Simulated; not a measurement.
**CoF (triplet): PBE, BLYP, r2SCAN, B97M-V, PBE0 over vertical spin and charge gaps, def2-QZVPP**

How well do these functionals follow the top wave-function level for CoF (triplet) over vertical spin and charge gaps?

Program: an electronic-structure code, Gaussian basis. Level of theory: def2-QZVPP, all electrons in the functionals. These are calculated values, not measurements.

To be run: PBE, BLYP, r2SCAN, B97M-V, PBE0, at charge 0, triplet; charge 0, singlet; charge 0, quintet; charge 1, doublet; charge 1, quartet.

2 further runs of the same task are left out: 2 set aside as unsound or not needed.

## (1) The geometry

The geometry is a PBE0/def2-TZVP stationary point (not a proven minimum).

2 atoms, charge 0, spin multiplicity 3.

Atoms are counted from 1 here; the program's logs count them from 0.

Bond lengths: Co1–F2 1.746 Å.

No dispersion term is added; B97M-V holds VV10 nonlocal correlation.

The geometry shown and the zero of energy belong to the point charge 0, triplet. The yardstick, UCCSD(T), and other wave-function levels (R restricted, U unrestricted, valence and pair active spaces) come from earlier runs.

## (2) PBE, charge 0, triplet

in.yaml

```yaml
crystal:
  periodic: [false, false, false]
  atoms:
    - {symbol: Co, position_ang: [0.000000, 0.000000, 0.000000]}
    - {symbol: F, position_ang: [0.000000, 0.000000, 1.746400]}
basis:
  gaussian: {orbitals: "def2-QZVPP.json"}
magnetization: {spin_polarized: true, initial_magnetization: 2}
hamiltonian: {xc: {name: PBE}}
output: {orbitals: {seedname: orbitals}}
```

Started as:

```bash
> dft run in.yaml --threads 2 --pin off --events-out ev --progress --plain --max-ram 24576MiB --backend cuda --devices 0, --max-vram 18GiB
```

What it wrote:

```text
Functional definition: PBE
  name "PBE"
  cite "Perdew, Burke & Ernzerhof, Phys. Rev. Lett. 77, 3865 (1996) doi:10.1103/PhysRevLett.77.3865"
  parent pbe
  parameter kappa = 0.804
  parameter beta = 0.06672455060314922
  exchange = pbe_x(kappa = kappa, mu = beta*pi^2/3)
  correlation = pbe_c(beta = beta)
723 factors; their error is unknown
mean field evaluation 1: about -40327.3718 eV, gradient 6.6e1 eV
mean field evaluation 2: about -39856.0780 eV, gradient 2.8e2 eV
mean field evaluation 4: about -40265.8154 eV, gradient 1.5e2 eV
mean field evaluation 8: about -40337.2573 eV, gradient 4.1e-1 eV
mean field evaluation 16: about -40337.2684 eV, gradient 7.4e-1 eV
mean field evaluation 32: about -40327.3718 eV, gradient 6.6e1 eV
mean field evaluation 64: about -40337.1133 eV, gradient 1.1e-5 eV
mean field evaluation 96: about -40337.3319 eV, gradient 2.3e0 eV
mean field evaluation 128: about -40335.2549 eV, gradient 1.6e1 eV
mean field evaluation 160: about -40336.7952 eV, gradient 8.1e0 eV
mean field evaluation 192: about -40337.3433 eV, gradient 1.3e-6 eV
mean field -40337.34325507 eV, -1482.3700229905 hartree, gradient 5.9e-6 eV, S^2 2.123447; 17 other end points of the search recorded, 0 dependent functions left out
reference -40337.34329653 eV, -1482.3700245142 hartree; 19, 17 occupied and 138, 140 virtual orbitals, 723 factors
Total energy: -40337.34329653 eV, -1482.3700245142 hartree
```

Run time: 26 s. Hardware: 1 × H100 (card shared with other runs) with 2 threads of AMD EPYC 7R13, shared host; peak host memory 0.83 GiB.

From the report: ⟨S²⟩ of the determinant 2.123 (pure triplet: 2.00).

## (3) PBE, charge 0, singlet

Changes to in.yaml since step 2:

```diff
@@ -7,3 +7,3 @@
   gaussian: {orbitals: "def2-QZVPP.json"}
-magnetization: {spin_polarized: true, initial_magnetization: 2}
+magnetization: {spin_polarized: true, initial_magnetization: 0}
 hamiltonian: {xc: {name: PBE}}
```

The command is unchanged.

What it wrote, shortened:

```text
Functional definition: PBE
  name "PBE"
  cite "Perdew, Burke & Ernzerhof, Phys. Rev. Lett. 77, 3865 (1996) doi:10.1103/PhysRevLett.77.3865"
  parent pbe
[...]
723 factors; their error is unknown
[...]
mean field -40336.66748467 eV, -1482.3451888864 hartree, gradient 2.3e-6 eV, S^2 1.022694; 16 other end points of the search recorded, 0 dependent functions left out
reference -40336.66752416 eV, -1482.3451903377 hartree; 18, 18 occupied and 139, 139 virtual orbitals, 723 factors
Total energy: -40336.66752416 eV, -1482.3451903377 hartree
```

It took 21 s on 1 × H100 (card shared with other runs) with 2 threads of AMD EPYC 7R13, shared host; peak host memory 0.82 GiB.

From the report: ⟨S²⟩ of the determinant 1.023 (pure singlet: 0.00). The determinant is far from a pure spin state, so its energy mixes those of several spin states (harmless only where they are near-degenerate, as at dissociation).

From charge 0, triplet: +65.2 kJ/mol.

## (4) PBE, charge 0, quintet

Changes to in.yaml since step 3:

```diff
@@ -7,3 +7,3 @@
   gaussian: {orbitals: "def2-QZVPP.json"}
-magnetization: {spin_polarized: true, initial_magnetization: 0}
+magnetization: {spin_polarized: true, initial_magnetization: 4}
 hamiltonian: {xc: {name: PBE}}
```

Launched as before.

What it wrote, shortened:

```text
Functional definition: PBE
  name "PBE"
  cite "Perdew, Burke & Ernzerhof, Phys. Rev. Lett. 77, 3865 (1996) doi:10.1103/PhysRevLett.77.3865"
  parent pbe
[...]
723 factors; their error is unknown
[...]
mean field -40336.76105313 eV, -1482.3486274640 hartree, gradient 4.8e-6 eV, S^2 6.001743; 5 other end points of the search recorded, 0 dependent functions left out
reference -40336.76109844 eV, -1482.3486291288 hartree; 20, 16 occupied and 137, 141 virtual orbitals, 723 factors
Total energy: -40336.76109844 eV, -1482.3486291288 hartree
```

It took 17 s on 1 × H100 (card shared with other runs) with 2 threads of AMD EPYC 7R13, shared host; peak host memory 0.81 GiB.

From the report: ⟨S²⟩ of the determinant 6.002 (pure quintet: 6.00).

From charge 0, triplet: +56.2 kJ/mol.

## (5) PBE, charge 1, doublet

Changes to in.yaml since step 4:

```diff
@@ -7,3 +7,4 @@
   gaussian: {orbitals: "def2-QZVPP.json"}
-magnetization: {spin_polarized: true, initial_magnetization: 4}
+total_charge: 1
+magnetization: {spin_polarized: true, initial_magnetization: 1}
 hamiltonian: {xc: {name: PBE}}
```

Same command.

What it wrote, shortened:

```text
Functional definition: PBE
  name "PBE"
  cite "Perdew, Burke & Ernzerhof, Phys. Rev. Lett. 77, 3865 (1996) doi:10.1103/PhysRevLett.77.3865"
  parent pbe
[...]
723 factors; their error is unknown
[...]
mean field -40327.74385494 eV, -1482.0172515424 hartree, gradient 5.9e-6 eV, S^2 1.751809; 27 other end points of the search recorded, 0 dependent functions left out
reference -40327.74388796 eV, -1482.0172527558 hartree; 18, 17 occupied and 139, 140 virtual orbitals, 723 factors
Total energy: -40327.74388796 eV, -1482.0172527558 hartree
```

Wall time 26 s (1 × H100 (card shared with other runs) with 2 threads of AMD EPYC 7R13, shared host); peak host memory 0.84 GiB.

From the report: ⟨S²⟩ of the determinant 1.752 (pure doublet: 0.75). The determinant is far from a pure spin state, so its energy mixes those of several spin states (harmless only where they are near-degenerate, as at dissociation).

From charge 0, triplet: +926.2 kJ/mol.

## (6) PBE, charge 1, quartet

Changes to in.yaml since step 5:

```diff
@@ -8,3 +8,3 @@
 total_charge: 1
-magnetization: {spin_polarized: true, initial_magnetization: 1}
+magnetization: {spin_polarized: true, initial_magnetization: 3}
 hamiltonian: {xc: {name: PBE}}
```

The command is unchanged.

What it wrote, shortened:

```text
Functional definition: PBE
  name "PBE"
  cite "Perdew, Burke & Ernzerhof, Phys. Rev. Lett. 77, 3865 (1996) doi:10.1103/PhysRevLett.77.3865"
  parent pbe
[...]
723 factors; their error is unknown
[...]
mean field -40328.56284460 eV, -1482.0473488573 hartree, gradient 6.9e-6 eV, S^2 3.752840; 8 other end points of the search recorded, 0 dependent functions left out
reference -40328.56287828 eV, -1482.0473500951 hartree; 19, 16 occupied and 138, 141 virtual orbitals, 723 factors
Total energy: -40328.56287828 eV, -1482.0473500951 hartree
```

Run time: 16 s. Hardware: 1 × H100 (card shared with other runs) with 2 threads of AMD EPYC 7R13, shared host; peak host memory 0.78 GiB.

From the report: ⟨S²⟩ of the determinant 3.753 (pure quartet: 3.75).

From charge 0, triplet: +847.2 kJ/mol.

## (7) BLYP, charge 0, triplet

in.yaml

```yaml
crystal:
  periodic: [false, false, false]
  atoms:
    - {symbol: Co, position_ang: [0.000000, 0.000000, 0.000000]}
    - {symbol: F, position_ang: [0.000000, 0.000000, 1.746400]}
basis:
  gaussian: {orbitals: "def2-QZVPP.json"}
magnetization: {spin_polarized: true, initial_magnetization: 2}
hamiltonian: {xc: {name: BLYP}}
```

Launched as before.

What it wrote, shortened:

```text
Functional definition: BLYP
  name "BLYP"
  cite "Becke, Phys. Rev. A 38, 3098 (1988) doi:10.1103/PhysRevA.38.3098"
  cite "Lee, Yang & Parr, Phys. Rev. B 37, 785 (1988) doi:10.1103/PhysRevB.37.785"
[...]
723 factors; their error is unknown
[...]
mean field -40348.55849772 eV, -1482.7821755561 hartree, gradient 6.4e-6 eV, S^2 2.124976; 15 other end points of the search recorded, 0 dependent functions left out
reference -40348.55875013 eV, -1482.7821848320 hartree; 19, 17 occupied and 138, 140 virtual orbitals, 723 factors
Total energy: -40348.55875013 eV, -1482.7821848320 hartree
```

Wall time 20 s (1 × H100 (card shared with other runs) with 2 threads of AMD EPYC 7R13, shared host); peak host memory 0.83 GiB.

From the report: ⟨S²⟩ of the determinant 2.125 (pure triplet: 2.00).

## (8) BLYP, charge 0, singlet

Changes to in.yaml since step 7:

```diff
@@ -7,3 +7,3 @@
   gaussian: {orbitals: "def2-QZVPP.json"}
-magnetization: {spin_polarized: true, initial_magnetization: 2}
+magnetization: {spin_polarized: true, initial_magnetization: 0}
 hamiltonian: {xc: {name: BLYP}}
```

Same command.

What it wrote, shortened:

```text
Functional definition: BLYP
  name "BLYP"
  cite "Becke, Phys. Rev. A 38, 3098 (1988) doi:10.1103/PhysRevA.38.3098"
  cite "Lee, Yang & Parr, Phys. Rev. B 37, 785 (1988) doi:10.1103/PhysRevB.37.785"
[...]
723 factors; their error is unknown
[...]
mean field -40347.90539061 eV, -1482.7581743123 hartree, gradient 9.6e-6 eV, S^2 1.020489; 17 other end points of the search recorded, 0 dependent functions left out
reference -40347.90564287 eV, -1482.7581835827 hartree; 18, 18 occupied and 139, 139 virtual orbitals, 723 factors
Total energy: -40347.90564287 eV, -1482.7581835827 hartree
```

It took 22 s on 1 × H100 (card shared with other runs) with 2 threads of AMD EPYC 7R13, shared host; peak host memory 0.82 GiB.

From the report: ⟨S²⟩ of the determinant 1.020 (pure singlet: 0.00). The determinant is far from a pure spin state, so its energy mixes those of several spin states (harmless only where they are near-degenerate, as at dissociation).

From charge 0, triplet: +63.0 kJ/mol.

## (9) BLYP, charge 0, quintet

Changes to in.yaml since step 8:

```diff
@@ -7,3 +7,3 @@
   gaussian: {orbitals: "def2-QZVPP.json"}
-magnetization: {spin_polarized: true, initial_magnetization: 0}
+magnetization: {spin_polarized: true, initial_magnetization: 4}
 hamiltonian: {xc: {name: BLYP}}
```

Same command.

What it wrote, shortened:

```text
Functional definition: BLYP
  name "BLYP"
  cite "Becke, Phys. Rev. A 38, 3098 (1988) doi:10.1103/PhysRevA.38.3098"
  cite "Lee, Yang & Parr, Phys. Rev. B 37, 785 (1988) doi:10.1103/PhysRevB.37.785"
[...]
723 factors; their error is unknown
[...]
mean field -40347.84733034 eV, -1482.7560406368 hartree, gradient 5.8e-6 eV, S^2 6.002011; 13 other end points of the search recorded, 0 dependent functions left out
reference -40347.84758538 eV, -1482.7560500095 hartree; 20, 16 occupied and 137, 141 virtual orbitals, 723 factors
Total energy: -40347.84758538 eV, -1482.7560500095 hartree
```

Run time: 16 s. Hardware: 1 × H100 (card shared with other runs) with 2 threads of AMD EPYC 7R13, shared host; peak host memory 0.8 GiB.

From the report: ⟨S²⟩ of the determinant 6.002 (pure quintet: 6.00).

From charge 0, triplet: +68.6 kJ/mol.

## (10) BLYP, charge 1, doublet

Changes to in.yaml since step 9:

```diff
@@ -7,3 +7,4 @@
   gaussian: {orbitals: "def2-QZVPP.json"}
-magnetization: {spin_polarized: true, initial_magnetization: 4}
+total_charge: 1
+magnetization: {spin_polarized: true, initial_magnetization: 1}
 hamiltonian: {xc: {name: BLYP}}
```

The command is unchanged.

What it wrote, shortened:

```text
Functional definition: BLYP
  name "BLYP"
  cite "Becke, Phys. Rev. A 38, 3098 (1988) doi:10.1103/PhysRevA.38.3098"
  cite "Lee, Yang & Parr, Phys. Rev. B 37, 785 (1988) doi:10.1103/PhysRevB.37.785"
[...]
723 factors; their error is unknown
[...]
mean field -40338.94539353 eV, -1482.4289004931 hartree, gradient 4.6e-6 eV, S^2 1.751796; 27 other end points of the search recorded, 0 dependent functions left out
reference -40338.94563002 eV, -1482.4289091839 hartree; 18, 17 occupied and 139, 140 virtual orbitals, 723 factors
Total energy: -40338.94563002 eV, -1482.4289091839 hartree
```

Wall time 27 s (1 × H100 (card shared with other runs) with 2 threads of AMD EPYC 7R13, shared host); peak host memory 0.82 GiB.

From the report: ⟨S²⟩ of the determinant 1.752 (pure doublet: 0.75). The determinant is far from a pure spin state, so its energy mixes those of several spin states (harmless only where they are near-degenerate, as at dissociation).

From charge 0, triplet: +927.5 kJ/mol.

## (11) BLYP, charge 1, quartet

Changes to in.yaml since step 10:

```diff
@@ -8,3 +8,3 @@
 total_charge: 1
-magnetization: {spin_polarized: true, initial_magnetization: 1}
+magnetization: {spin_polarized: true, initial_magnetization: 3}
 hamiltonian: {xc: {name: BLYP}}
```

Same command.

What it wrote, shortened:

```text
Functional definition: BLYP
  name "BLYP"
  cite "Becke, Phys. Rev. A 38, 3098 (1988) doi:10.1103/PhysRevA.38.3098"
  cite "Lee, Yang & Parr, Phys. Rev. B 37, 785 (1988) doi:10.1103/PhysRevB.37.785"
[...]
723 factors; their error is unknown
[...]
mean field -40339.71328152 eV, -1482.4571198561 hartree, gradient 1.2e-5 eV, S^2 3.753114; 8 other end points of the search recorded, 0 dependent functions left out
reference -40339.71351984 eV, -1482.4571286142 hartree; 19, 16 occupied and 138, 141 virtual orbitals, 723 factors
Total energy: -40339.71351984 eV, -1482.4571286142 hartree
```

It took 21 s on 1 × H100 (card shared with other runs) with 2 threads of AMD EPYC 7R13, shared host; peak host memory 0.8 GiB.

From the report: ⟨S²⟩ of the determinant 3.753 (pure quartet: 3.75).

From charge 0, triplet: +853.4 kJ/mol.

## (12) r2SCAN, charge 0, triplet

in.yaml

```yaml
crystal:
  periodic: [false, false, false]
  atoms:
    - {symbol: Co, position_ang: [0.000000, 0.000000, 0.000000]}
    - {symbol: F, position_ang: [0.000000, 0.000000, 1.746400]}
basis:
  gaussian: {orbitals: "def2-QZVPP.json"}
magnetization: {spin_polarized: true, initial_magnetization: 2}
hamiltonian: {xc: {name: r2SCAN}}
```

Launched as before.

What it wrote, shortened:

```text
Functional definition: r2SCAN
  name "r2SCAN"
  cite "Furness, Kaplan, Ning, Perdew & Sun, J. Phys. Chem. Lett. 11, 8208 (2020) doi:10.1021/acs.jpclett.0c02405"
  cite "Furness, Kaplan, Ning, Perdew & Sun, J. Phys. Chem. Lett. 11, 9248 (2020) doi:10.1021/acs.jpclett.0c03077"
  parent r2scan
[...]
723 factors; their error is unknown
[...]
mean field -40344.70351351 eV, -1482.6405074994 hartree, gradient 6.7e-6 eV, S^2 2.255511; 11 other end points of the search recorded, 0 dependent functions left out
reference -40344.70353363 eV, -1482.6405082386 hartree; 19, 17 occupied and 138, 140 virtual orbitals, 723 factors
Total energy: -40344.70353363 eV, -1482.6405082386 hartree
```

Run time: 13 s. Hardware: 1 × H100 (card shared with other runs) with 2 threads of AMD EPYC 7R13, shared host; peak host memory 0.83 GiB.

From the report: ⟨S²⟩ of the determinant 2.256 (pure triplet: 2.00).

## (13) r2SCAN, charge 0, singlet

Changes to in.yaml since step 12:

```diff
@@ -7,3 +7,3 @@
   gaussian: {orbitals: "def2-QZVPP.json"}
-magnetization: {spin_polarized: true, initial_magnetization: 2}
+magnetization: {spin_polarized: true, initial_magnetization: 0}
 hamiltonian: {xc: {name: r2SCAN}}
```

The command is unchanged.

What it wrote, shortened:

```text
Functional definition: r2SCAN
  name "r2SCAN"
  cite "Furness, Kaplan, Ning, Perdew & Sun, J. Phys. Chem. Lett. 11, 8208 (2020) doi:10.1021/acs.jpclett.0c02405"
  cite "Furness, Kaplan, Ning, Perdew & Sun, J. Phys. Chem. Lett. 11, 9248 (2020) doi:10.1021/acs.jpclett.0c03077"
  parent r2scan
[...]
723 factors; their error is unknown
[...]
mean field -40343.73906188 eV, -1482.6050645556 hartree, gradient 2.8e-6 eV, S^2 1.281701; 17 other end points of the search recorded, 0 dependent functions left out
reference -40343.73908178 eV, -1482.6050652870 hartree; 18, 18 occupied and 139, 139 virtual orbitals, 723 factors
Total energy: -40343.73908178 eV, -1482.6050652870 hartree
```

Run time: 27 s. Hardware: 1 × H100 (card shared with other runs) with 2 threads of AMD EPYC 7R13, shared host; peak host memory 0.83 GiB.

From the report: ⟨S²⟩ of the determinant 1.282 (pure singlet: 0.00). The determinant is far from a pure spin state, so its energy mixes those of several spin states (harmless only where they are near-degenerate, as at dissociation).

From charge 0, triplet: +93.1 kJ/mol.

## (14) r2SCAN, charge 0, quintet

Changes to in.yaml since step 13:

```diff
@@ -7,3 +7,3 @@
   gaussian: {orbitals: "def2-QZVPP.json"}
-magnetization: {spin_polarized: true, initial_magnetization: 0}
+magnetization: {spin_polarized: true, initial_magnetization: 4}
 hamiltonian: {xc: {name: r2SCAN}}
```

The command is unchanged.

What it wrote, shortened:

```text
Functional definition: r2SCAN
  name "r2SCAN"
  cite "Furness, Kaplan, Ning, Perdew & Sun, J. Phys. Chem. Lett. 11, 8208 (2020) doi:10.1021/acs.jpclett.0c02405"
  cite "Furness, Kaplan, Ning, Perdew & Sun, J. Phys. Chem. Lett. 11, 9248 (2020) doi:10.1021/acs.jpclett.0c03077"
  parent r2scan
[...]
723 factors; their error is unknown
[...]
mean field -40344.42400099 eV, -1482.6302356037 hartree, gradient 2.4e-6 eV, S^2 6.002944; 11 other end points of the search recorded, 0 dependent functions left out
reference -40344.42402160 eV, -1482.6302363609 hartree; 20, 16 occupied and 137, 141 virtual orbitals, 723 factors
Total energy: -40344.42402160 eV, -1482.6302363609 hartree
```

It took 17 s on 1 × H100 (card shared with other runs) with 2 threads of AMD EPYC 7R13, shared host; peak host memory 0.84 GiB.

From the report: ⟨S²⟩ of the determinant 6.003 (pure quintet: 6.00).

From charge 0, triplet: +27.0 kJ/mol.

## (15) r2SCAN, charge 1, doublet

Changes to in.yaml since step 14:

```diff
@@ -7,3 +7,4 @@
   gaussian: {orbitals: "def2-QZVPP.json"}
-magnetization: {spin_polarized: true, initial_magnetization: 4}
+total_charge: 1
+magnetization: {spin_polarized: true, initial_magnetization: 1}
 hamiltonian: {xc: {name: r2SCAN}}
```

The command is unchanged.

What it wrote, shortened:

```text
Functional definition: r2SCAN
  name "r2SCAN"
  cite "Furness, Kaplan, Ning, Perdew & Sun, J. Phys. Chem. Lett. 11, 8208 (2020) doi:10.1021/acs.jpclett.0c02405"
  cite "Furness, Kaplan, Ning, Perdew & Sun, J. Phys. Chem. Lett. 11, 9248 (2020) doi:10.1021/acs.jpclett.0c03077"
  parent r2scan
[...]
723 factors; their error is unknown
[...]
mean field -40335.26156865 eV, -1482.2935224256 hartree, gradient 8.0e-6 eV, S^2 1.753461; 25 other end points of the search recorded, 0 dependent functions left out
reference -40335.26157979 eV, -1482.2935228350 hartree; 18, 17 occupied and 139, 140 virtual orbitals, 723 factors
Total energy: -40335.26157979 eV, -1482.2935228350 hartree
```

Run time: 32 s. Hardware: 1 × H100 (card shared with other runs) with 2 threads of AMD EPYC 7R13, shared host; peak host memory 0.84 GiB.

From the report: ⟨S²⟩ of the determinant 1.753 (pure doublet: 0.75). The determinant is far from a pure spin state, so its energy mixes those of several spin states (harmless only where they are near-degenerate, as at dissociation).

From charge 0, triplet: +911.0 kJ/mol.

## (16) r2SCAN, charge 1, quartet

Changes to in.yaml since step 15:

```diff
@@ -8,3 +8,3 @@
 total_charge: 1
-magnetization: {spin_polarized: true, initial_magnetization: 1}
+magnetization: {spin_polarized: true, initial_magnetization: 3}
 hamiltonian: {xc: {name: r2SCAN}}
```

Launched as before.

What it wrote, shortened:

```text
Functional definition: r2SCAN
  name "r2SCAN"
  cite "Furness, Kaplan, Ning, Perdew & Sun, J. Phys. Chem. Lett. 11, 8208 (2020) doi:10.1021/acs.jpclett.0c02405"
  cite "Furness, Kaplan, Ning, Perdew & Sun, J. Phys. Chem. Lett. 11, 9248 (2020) doi:10.1021/acs.jpclett.0c03077"
  parent r2scan
[...]
723 factors; their error is unknown
[...]
mean field -40336.02555723 eV, -1482.3215984881 hartree, gradient 6.3e-6 eV, S^2 3.754146; 12 other end points of the search recorded, 0 dependent functions left out
reference -40336.02556893 eV, -1482.3215989181 hartree; 19, 16 occupied and 138, 141 virtual orbitals, 723 factors
Total energy: -40336.02556893 eV, -1482.3215989181 hartree
```

Run time: 17 s. Hardware: 1 × H100 (card shared with other runs) with 2 threads of AMD EPYC 7R13, shared host; peak host memory 0.83 GiB.

From the report: ⟨S²⟩ of the determinant 3.754 (pure quartet: 3.75).

From charge 0, triplet: +837.3 kJ/mol.

## (17) B97M-V, charge 0, triplet

in.yaml

```yaml
crystal:
  periodic: [false, false, false]
  atoms:
    - {symbol: Co, position_ang: [0.000000, 0.000000, 0.000000]}
    - {symbol: F, position_ang: [0.000000, 0.000000, 1.746400]}
basis:
  gaussian: {orbitals: "def2-QZVPP.json"}
magnetization: {spin_polarized: true, initial_magnetization: 2}
hamiltonian: {xc: {name: B97M-V}}
```

The command is unchanged.

What it wrote, shortened:

```text
Functional definition: B97M-V
  name "B97M-V"
  cite "Mardirossian & Head-Gordon, J. Chem. Phys. 142, 074111 (2015) doi:10.1063/1.4907719"
  cite "Becke, J. Chem. Phys. 107, 8554 (1997) doi:10.1063/1.475007"
  cite "Vydrov & Van Voorhis, J. Chem. Phys. 133, 244103 (2010) doi:10.1063/1.3521275"
  # Of w^i u^j: cxij and so on, Table III.
[...]
  gx(w, u) = cx00 + cx01*u + cx02*u^2 + (cx10 + cx11*u)*w
  gss(w, u) = css00 + css02*u^2 + css10*w + (css32*w^3 + css42*w^4)*u^2
  gos(w, u) = cos00 + cos01*u + cos03*u^3 + cos10*w + cos32*w^3*u^2
[...]
      + integral(e_c_pw_mod_opposite_spin*gos(b97_w_opposite, b97_u_opposite)) + vv10(b, c)
723 factors; their error is unknown
[...]
mean field -40336.93484436 eV, -1482.3550141738 hartree, gradient 5.5e-6 eV, S^2 2.204271; 13 other end points of the search recorded, 0 dependent functions left out
reference -40336.93490538 eV, -1482.3550164164 hartree; 19, 17 occupied and 138, 140 virtual orbitals, 723 factors
Total energy: -40336.93490538 eV, -1482.3550164164 hartree
```

It took 24 s on 1 × H100 (card shared with other runs) with 2 threads of AMD EPYC 7R13, shared host; peak host memory 0.88 GiB.

From the report: ⟨S²⟩ of the determinant 2.204 (pure triplet: 2.00).

(Part 1 of 2 ends here.)
